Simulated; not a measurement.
# RbCl: stress in a strained cell

Aim: deform RbCl (zz strain of -1 %) and compute stress, forces and field gradients with LAPW, PAW and all-electron datasets made for the crystal.

Computed with an electronic-structure code (DFT PBEsol, scalar-relativistic, unless a step's input says otherwise).

### Step 1. The starting structure

The structure is cubic, space group Fm-3m (No. 225). Conventional cell: a = 6.548 Å, b = 6.548 Å, c = 6.548 Å, α = 90.00°, β = 90.00°, γ = 90.00°. Around Rb (site symmetry m-3m) lie 6 Cl at 3.27 Å. Around Cl (site symmetry m-3m) lie 6 Rb at 3.27 Å.

As a file:

```cif
data_structure
_symmetry_space_group_name_H-M 'P 1'
_symmetry_Int_Tables_number 1
_cell_length_a 4.6301
_cell_length_b 4.6301
_cell_length_c 4.6301
_cell_angle_alpha 60.000
_cell_angle_beta 60.000
_cell_angle_gamma 60.000
_cell_volume 70.19
loop_
_atom_site_label
_atom_site_type_symbol
_atom_site_fract_x
_atom_site_fract_y
_atom_site_fract_z
_atom_site_occupancy
Rb1 Rb 0.00000 0.00000 0.00000 1
Cl1 Cl 0.50000 0.50000 0.50000 1
```

Atoms are numbered in the order of the input: Rb1, Cl2.

### Step 2. After the deformation

Space group Fm-3m before, I4/mmm after.

### Step 3. All-electron LAPW

input.yaml reads:

```yaml
crystal:
  lattice:
    - [0.0, 3.274, 3.24126]
    - [3.274, 0.0, 3.24126]
    - [3.274, 3.274, 0.0]
  atoms:
    - { symbol: Rb, position: [0.0, 0.0, 0.0] }
    - { symbol: Cl, position: [0.5, 0.5, 0.5] }
kpoints:
  mp_grid: { grid: [7, 7, 7] }
  band_path:
    path:
      - [0.0, 0.0, 0.0]
      - [0.0, 0.5, 0.5]
      - [0.25, 0.75, 0.5]
      - [0.0, 0.5, 0.0]
      - [0.0, 0.0, 0.0]
      - [0.5, 0.5, 0.0]
      - [0.3775380063, 0.6224619937, 0.0]
      - [-0.3775380063, 0.3775380063, 0.0]
      - [0.0, 0.0, 0.0]
    npoints: 5
scf:
  occupations: { method: fermi_dirac, width: 0.02 }
hamiltonian:
  xc: pbesol
  pseudopotentials: { kind: all_electron, lapw: { basis_error: 0.001 } }
output:
  forces: true
  stress: true
  eigenvalues: true
```

Started as:

```bash
$ dft run input.yaml --threads 1 --pin off --max-ram 3072MiB --backend cpu --events-out ev --progress --plain --runs-dir out
```

What it wrote, shortened:

```text
LAPW: plane waves up to 5.892 Å⁻¹, error target 1.0e-3 eV per atom; small_component_spin mean_spin; Cl in spheres of 1.590 Å, 13 of its electrons in bands, Dirac shells []; Rb in spheres of 1.651 Å, 25 of its electrons in bands, Dirac shells []
[...]
Pseudopotentials: kind: all_electron
Pseudopotential: Rb, LAPW, valence charge 25, Koelling and Harmon's equation, gaussian nucleus
Pseudopotential: Cl, LAPW, valence charge 13, Koelling and Harmon's equation, gaussian nucleus
Functional definition: PBEsol
[...]
Crystal: 2 atoms, lattice volume = 69.487 Å³
Basis set: ecut = 132.25994815890115 eV, 259 PW (Γ), exchange–correlation at level 2
Bands: 23, of which v1, the nominal top of the filled ones, is band 19 counted from 1 (18 counted from 0)
Symmetry: 16 space group operations
Space group: I4/mmm (ITA 139), of the structure as read, at distance tolerance 4.1e-5 Å
k-points: 40 of 343
[...]
SCF iter   1: F=—  HF=-93615.823669 eV  |F-HF|=—  |Δ(HF+E_count)|=         —  Δρ=1.68e-2  dr2=4.99e-1  ethr=1.31e-3  ⟨swp⟩=2.4  Hψ=5505  notcnv=0
[...]
SCF iter   7: F=-93615.510605 eV  HF=-93615.510605 eV  |F-HF|=1.77e-8  |Δ(HF+E_count)|=   1.56e-5  Δρ=1.40e-6  dr2=1.27e-9  ethr=8.87e-9  ⟨swp⟩=3.0  Hψ=3111  notcnv=0
[...]
NSCF: frozen V_eff on 41 k-points
SCF converged after 7 iterations
Free energy (F): -93615.510605 eV
[...]
E sigma→0 (E₀):  -93615.510605 eV
Fermi energy:    4.559938 eV
[...]
--- Forces (eV/Å), atoms counted from 1 ---
  atom   1  Rb     0.00000000     0.00000000    -0.00000000
  atom   2  Cl    -0.00000000     0.00000000     0.00000000
[...]
--- Stress (GPa, compression-positive) ---
        0.018325       0.000000       0.000000
        0.000000       0.018325       0.000000
        0.000000       0.000000       0.376167
  P = ⅓ Tr σ = 0.1376 GPa (1.376 kbar)
--- Band table (eV; the first three rows and the last of 40) ---
  k-point 0: bands = ["-214.3033", "-214.3033", "-214.3022", "-179.7352", "-179.7352", "-179.7343", "-93.7171", "-93.7163", "-93.7163", "-93.7162", "-93.7151", "-21.7356", "-9.9102", "-5.7929", "-5.7898", "-5.7898", "2.0748", "2.0748", "2.0899", "7.0007", "9.9657", "9.9657", "10.0318"]
[...]
```

Wall time 8.1 s (1 thread of Arm Neoverse V2, shared host); peak memory 0.26 GiB.

In short: pressure 0.14 GPa; gap 4.91 eV, direct at Γ.

### Step 4. PAW on the default files

input.yaml reads:

```yaml
crystal:
  lattice:
    - [0.0, 3.274, 3.24126]
    - [3.274, 0.0, 3.24126]
    - [3.274, 3.274, 0.0]
  atoms:
    - { symbol: Rb, position: [0.0, 0.0, 0.0] }
    - { symbol: Cl, position: [0.5, 0.5, 0.5] }
kpoints:
  mp_grid: { grid: [7, 7, 7] }
scf:
  occupations: { method: fermi_dirac, width: 0.02 }
hamiltonian:
  xc: pbesol
  pseudopotentials: { kind: paw }
output:
  forces: true
  stress: true
  eigenvalues: true
  efg: { contact_densities: true }
```

Started as:

```bash
$ dft run input.yaml --threads 1 --pin off --max-ram 3072MiB --backend cpu --events-out ev --progress --plain --runs-dir out
```

What it wrote, shortened:

```text
Rb: output.efg is read without spin–orbit coupling, which moves field gradients at and beside such atoms by some per cent and up to a factor of two; PAW files take it under magnetization.noncollinear and magnetization.spin_orbit
[...]
Pseudopotentials: kind: paw
Pseudopotential: Rb, paw, valence charge 9, recommended cutoff 420 eV (normal)
Pseudopotential: Cl, paw, valence charge 7, recommended cutoff 420 eV (normal)
[... 1 set-up line as earlier in the session ...]
[...]
Crystal: 2 atoms, lattice volume = 69.487 Å³
Basis set: ecut = 420 eV, 1363 PW (Γ), exchange–correlation on 64×64×64 points (8 copies of the dense FFT grid, shifted against one another)
Bands: 12, of which v1, the nominal top of the filled ones, is band 8 counted from 1 (7 counted from 0)
[... 2 set-up lines as earlier in the session ...]
k-points: 40 of 343
[...]
Fermi energy:    3.573463 eV
[...]
--- Forces (eV/Å), atoms counted from 1 ---
  atom   1  Rb     0.00000000     0.00000000     0.00000000
  atom   2  Cl     0.00000000     0.00000000     0.00000000
[...]
--- Stress (GPa, compression-positive) ---
        0.018274       0.000000       0.000000
        0.000000       0.018274       0.000000
        0.000000       0.000000       0.376117
  P = ⅓ Tr σ = 0.1376 GPa (1.376 kbar)
--- PAW observables at the nuclei: V_zz in 10²¹ V/m², potentials from the cell's mean, atoms counted from 1 ---
  atom   1  Rb V_zz =    -0.434361   η = 0.0000   by run symmetry: allowed
            electrostatic potential = -5303.337542 V   contact ρ = 361342.584253 e/Å³
  atom   2  Cl V_zz =    -0.127377   η = 0.0000   by run symmetry: allowed
            electrostatic potential = -1773.597385 V   contact ρ = 24016.132451 e/Å³
--- Band table (eV; the first three rows and the last of 40) ---
  k-point 0: bands = ["-22.7224", "-10.8977", "-6.7793", "-6.7761", "-6.7761", "1.0887", "1.0887", "1.1037", "6.0139", "8.9791", "8.9791", "9.0452"]
[...]
```

Wall time 3 s (1 thread of Arm Neoverse V2, shared host); peak memory 0.35 GiB.

In short: pressure 0.14 GPa; gap on the k mesh 4.91 eV (an odd mesh misses the zone boundary); Vzz Rb1 -0.43 (η = 0.00), Cl2 -0.13 (η = 0.00) (10²¹ V/m²).

### Step 5. All-electron PAW on datasets made for the crystal

input.yaml, as its differences from that of step 4:

```diff
@@ -14,3 +14,3 @@
   xc: pbesol
-  pseudopotentials: { kind: paw }
+  pseudopotentials: { kind: all_electron, datasets: crystal }
 output:
```

Started as:

```bash
$ dft run input.yaml --threads 1 --pin off --max-ram 3072MiB --backend cpu --events-out ev --progress --plain --runs-dir out
```

What it wrote, shortened:

```text
[...]
Rb: output.efg is read without spin–orbit coupling, which moves field gradients at and beside such atoms by some per cent and up to a factor of two; PAW files take it under magnetization.noncollinear and magnetization.spin_orbit
[...]
[... 1 set-up line as earlier in the session ...]
Pseudopotential: Rb, paw, valence charge 9, recommended cutoff 220 eV (normal), Koelling and Harmon's equation, gaussian nucleus
Pseudopotential: Cl, paw, valence charge 7, recommended cutoff 220 eV (normal), Koelling and Harmon's equation, gaussian nucleus
[... 1 set-up line as earlier in the session ...]
[...]
Crystal: 2 atoms, lattice volume = 69.487 Å³
Basis set: ecut = 220 eV, 531 PW (Γ), exchange–correlation on 48×48×48 points (8 copies of the dense FFT grid, shifted against one another)
Bands: 12, of which v1, the nominal top of the filled ones, is band 8 counted from 1 (7 counted from 0)
[... 1 set-up line as earlier in the session ...]
[...]
--- Forces (eV/Å), atoms counted from 1 ---
  atom   1  Rb     0.00000000     0.00000000     0.00000000
  atom   2  Cl     0.00000000     0.00000000     0.00000000
[...]
--- Stress (GPa, compression-positive) ---
        0.018414       0.000000       0.000000
        0.000000       0.018414       0.000000
        0.000000       0.000000       0.376152
  P = ⅓ Tr σ = 0.1377 GPa (1.377 kbar)
--- PAW observables at the nuclei: V_zz in 10²¹ V/m², potentials from the cell's mean, atoms counted from 1 ---
  atom   1  Rb V_zz =    -0.432022   η = 0.0000   by run symmetry: allowed
            electrostatic potential = -5301.459406 V   contact ρ = 361411.578926 e/Å³
  atom   2  Cl V_zz =    -0.126528   η = 0.0000   by run symmetry: allowed
            electrostatic potential = -1772.153032 V   contact ρ = 24040.765963 e/Å³
--- Band table (eV; the first three rows and the last of 40) ---
  k-point 0: bands = ["-21.7358", "-9.9103", "-5.7931", "-5.7899", "-5.7899", "2.0747", "2.0747", "2.0897", "7.0003", "9.9654"]
[...]
```

It took 3.6 s on 1 thread of Arm Neoverse V2, shared host; peak memory 0.37 GiB.

Result: pressure 0.14 GPa; gap on the k mesh 4.91 eV (an odd mesh misses the zone boundary); Vzz Rb1 -0.43 (η = 0.00), Cl2 -0.13 (η = 0.00) (10²¹ V/m²).

### Step 6. Stress and forces compared

Stress (GPa, compression positive):

```tsv
method	xx	yy	zz	yz	xz	xy
LAPW	0.02	0.02	0.38	0.00	0.00	0.00
PAW	0.02	0.02	0.38	0.00	0.00	0.00
crystal datasets	0.02	0.02	0.38	0.00	0.00	0.00
```

| method | pressure (GPa) | gap on the k mesh (eV) | Vzz Rb1 (10²¹ V/m²) | Vzz Cl2 (10²¹ V/m²) | SCF cycles, all passes |
| --- | --- | --- | --- | --- | --- |
| LAPW | 0.14 | 4.91 | – | – | 7 |
| PAW | 0.14 | 4.91 | -0.43 | -0.13 | 6 |
| crystal datasets | 0.14 | 4.91 | -0.43 | -0.13 | 7 |

### Step 7. Results

| quantity | value |
| --- | --- |
| pressure | LAPW 0.14, PAW 0.14, crystal datasets 0.14 GPa |
| largest shear or deviatoric stress (LAPW) | 0.24 GPa |

In words: The largest part of the stress beyond the pressure is 0.24 GPa in size, in the zz component; the atoms are carried along and not relaxed. No run of the undeformed cell stands beside it, so the pressure holds what the given cell had before the change. PAW: stress within 0.01 GPa of LAPW. Crystal datasets: stress within 0.01 GPa of LAPW.
